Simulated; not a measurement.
**AlC5: from a guess to a relaxed structure**

Aim: relax a trial structure of AlC5 and see where it ends.

Program: an electronic-structure code. Level of theory: DFT PBE, scalar-relativistic, plane waves, PAW. These are calculated values, not measurements.

### 1 The system as given

It takes space group P-62m (No. 189, hexagonal). The conventional cell has a = 5.149 Å, b = 5.149 Å, c = 4.627 Å, α = 90.00°, β = 90.00°, γ = 120.00°. Al (site symmetry -62m) has 12 C at 2.97 Å in its first shell of neighbours. C (site symmetry m2m) has 10 C at 2.84 to 3.23 Å and 2 Al at 2.97 Å in its first shell of neighbours. C (site symmetry -6) is surrounded by 9 C at 2.84 to 2.97 Å and 3 Al at 2.97 Å.

Coordinates:

```
CELL_PARAMETERS angstrom
5.14934 0.00000 0.00000
-2.57467 4.45946 0.00000
0.00000 0.00000 4.62716
ATOMIC_POSITIONS crystal
Al 0.00000 0.00000 0.50000
C 0.00000 0.63834 0.00000
C 0.63834 0.00000 0.00000
C 0.36166 0.36166 0.00000
C 0.66667 0.33333 0.50000
C 0.33333 0.66667 0.50000
```

The cell is invented: species swapped into a database cell of YMg5 (P-62m, No. 189), with Al on the Y sites and C on the Mg sites. Lengths come from tabulated atomic sizes and are only a guess.

### 2 Probe: one point on a coarse mesh

Contents of input.yaml:

```yaml
crystal:
  lattice:
    - [5.14933618, 0.0, 0.0]
    - [-2.57466809, 4.45945594, 0.0]
    - [0.0, 0.0, 4.62716396]
  atoms:
    - { symbol: Al, position: [0.0, 0.0, 0.5] }
    - { symbol: C, position: [0.0, 0.638336, 0.0] }
    - { symbol: C, position: [0.638336, 0.0, 0.0] }
    - { symbol: C, position: [0.361664, 0.361664, 0.0] }
    - { symbol: C, position: [0.66666667, 0.33333333, 0.5] }
    - { symbol: C, position: [0.33333333, 0.66666667, 0.5] }
basis:
  ecutwfc: 420
kpoints:
  mp_grid: { grid: [6, 6, 4] }
hamiltonian:
  xc: pbe
scf:
  occupations: { method: gaussian, width: 0.1 }
  lower_state_search: "off"
output:
  forces: true
  stress: true
  eigenvalues: true
```

Started as:

```
$ dft run input.yaml --threads 1 --pin off --max-ram 2560MiB --backend cpu --events-out ev --progress --plain --runs-dir out
```

Standard output, shortened:

```text
[...]
SCF converged after 6 iterations
Free energy (F): -1762.979888 eV
[...]
E sigma→0 (E₀):  -1762.965842 eV
Entropy (-TS):   -0.028092 eV (-4.682 meV/atom)
Fermi energy:    1.854033 eV
[...]
--- Forces (eV/Å), atoms counted from 1 ---
  atom   1  Al    -0.00000000     0.00000000     0.00000000
  atom   2  C      0.07557999    -0.13090838     0.00000000
  atom   3  C     -0.15115998     0.00000000     0.00000000
  atom   4  C      0.07557999     0.13090838    -0.00000000
  atom   5  C     -0.00000000    -0.00000000     0.00000000
  atom   6  C     -0.00000000    -0.00000000     0.00000000
[...]
--- Stress (GPa, compression-positive) ---
      -23.751402      -0.000000      -0.000000
       -0.000000     -23.751402      -0.000000
       -0.000000      -0.000000     -25.374786
  P = ⅓ Tr σ = -24.2925 GPa (-242.925 kbar)
--- Band table (eV; the first three rows and the last of 21) ---
  k-point 0: bands = ["-9.2448", "-5.9656", "-5.8036", "-5.7300", "-5.7300", "-1.1275", "-0.5805", "-0.0770", "-0.0770", "1.0485", "1.5275", "1.5275", "2.3752", "2.3752", "2.5556", "2.8202", "2.8202", "3.2839"]
[...]
```

It took 3.1 s on 1 thread of Arm Neoverse V1, shared host; peak memory 0.29 GiB.

Read-out: pressure -24.3 GPa, largest force 0.15 eV/Å, gap on this mesh none (metal). A guess like this is first relaxed loosely on the coarse mesh.

### 3 Spin check on a coarse mesh

Contents of input.yaml:

```yaml
crystal:
  lattice:
    - [5.14933618, 0.0, 0.0]
    - [-2.57466809, 4.45945594, 0.0]
    - [0.0, 0.0, 4.62716396]
  atoms:
    - { symbol: Al, position: [0.0, 0.0, 0.5] }
    - { symbol: C, position: [0.0, 0.638336, 0.0], spin: 1.0 }
    - { symbol: C, position: [0.638336, 0.0, 0.0], spin: 1.0 }
    - { symbol: C, position: [0.361664, 0.361664, 0.0], spin: 1.0 }
    - { symbol: C, position: [0.66666667, 0.33333333, 0.5], spin: 1.0 }
    - { symbol: C, position: [0.33333333, 0.66666667, 0.5], spin: 1.0 }
basis:
  ecutwfc: 420
kpoints:
  mp_grid: { grid: [6, 6, 4] }
hamiltonian:
  xc: pbe
scf:
  occupations: { method: gaussian, width: 0.1 }
  lower_state_search: "off"
output:
  forces: true
  stress: true
  eigenvalues: true
  populations: true
magnetization:
  spin_polarized: true
```

Started as:

```
$ dft run input.yaml --threads 1 --pin off --max-ram 2560MiB --backend cpu --events-out ev --progress --plain --runs-dir out
```

Standard output, shortened:

```text
[...]
SCF converged after 25 iterations
Magnetization: 0.0000 μB (11.5000 up, 11.5000 down)
Absolute magnetization: 0.0000 μB (∫|ρ↑−ρ↓|, with the PAW one-centre terms)
Spin contamination: 0.0000 ħ² per cell (⟨S²⟩ above its minimum at these occupations)
[...]
--- Löwdin populations: 6 sites ---
  site symbol       q [e]    m [muB]
     0     Al      2.4455     0.0000
     1      C      4.0892     0.0000
     2      C      4.0892     0.0000
     3      C      4.0892     0.0000
     4      C      4.1104    -0.0000
     5      C      4.1104    -0.0000
  spilling = 0.002872 (of n_electrons = 23.000000)
```

Wall time 21 s (1 thread of Arm Neoverse V1, shared host); peak memory 0.34 GiB.

Per atom:

```
atom  Löwdin electrons
 Al1              2.45
  C2              4.09
  C3              4.09
  C4              4.09
  C5              4.11
  C6              4.11
```

The same cell is solved with trial moments on C. The largest site moment that stays is 0.00 μB and the cell's total 0.00 μB. The workflow keeps spin only above 0.25 μB on a site, so the next run goes without spin.

(Continued in part 2 of 4.)
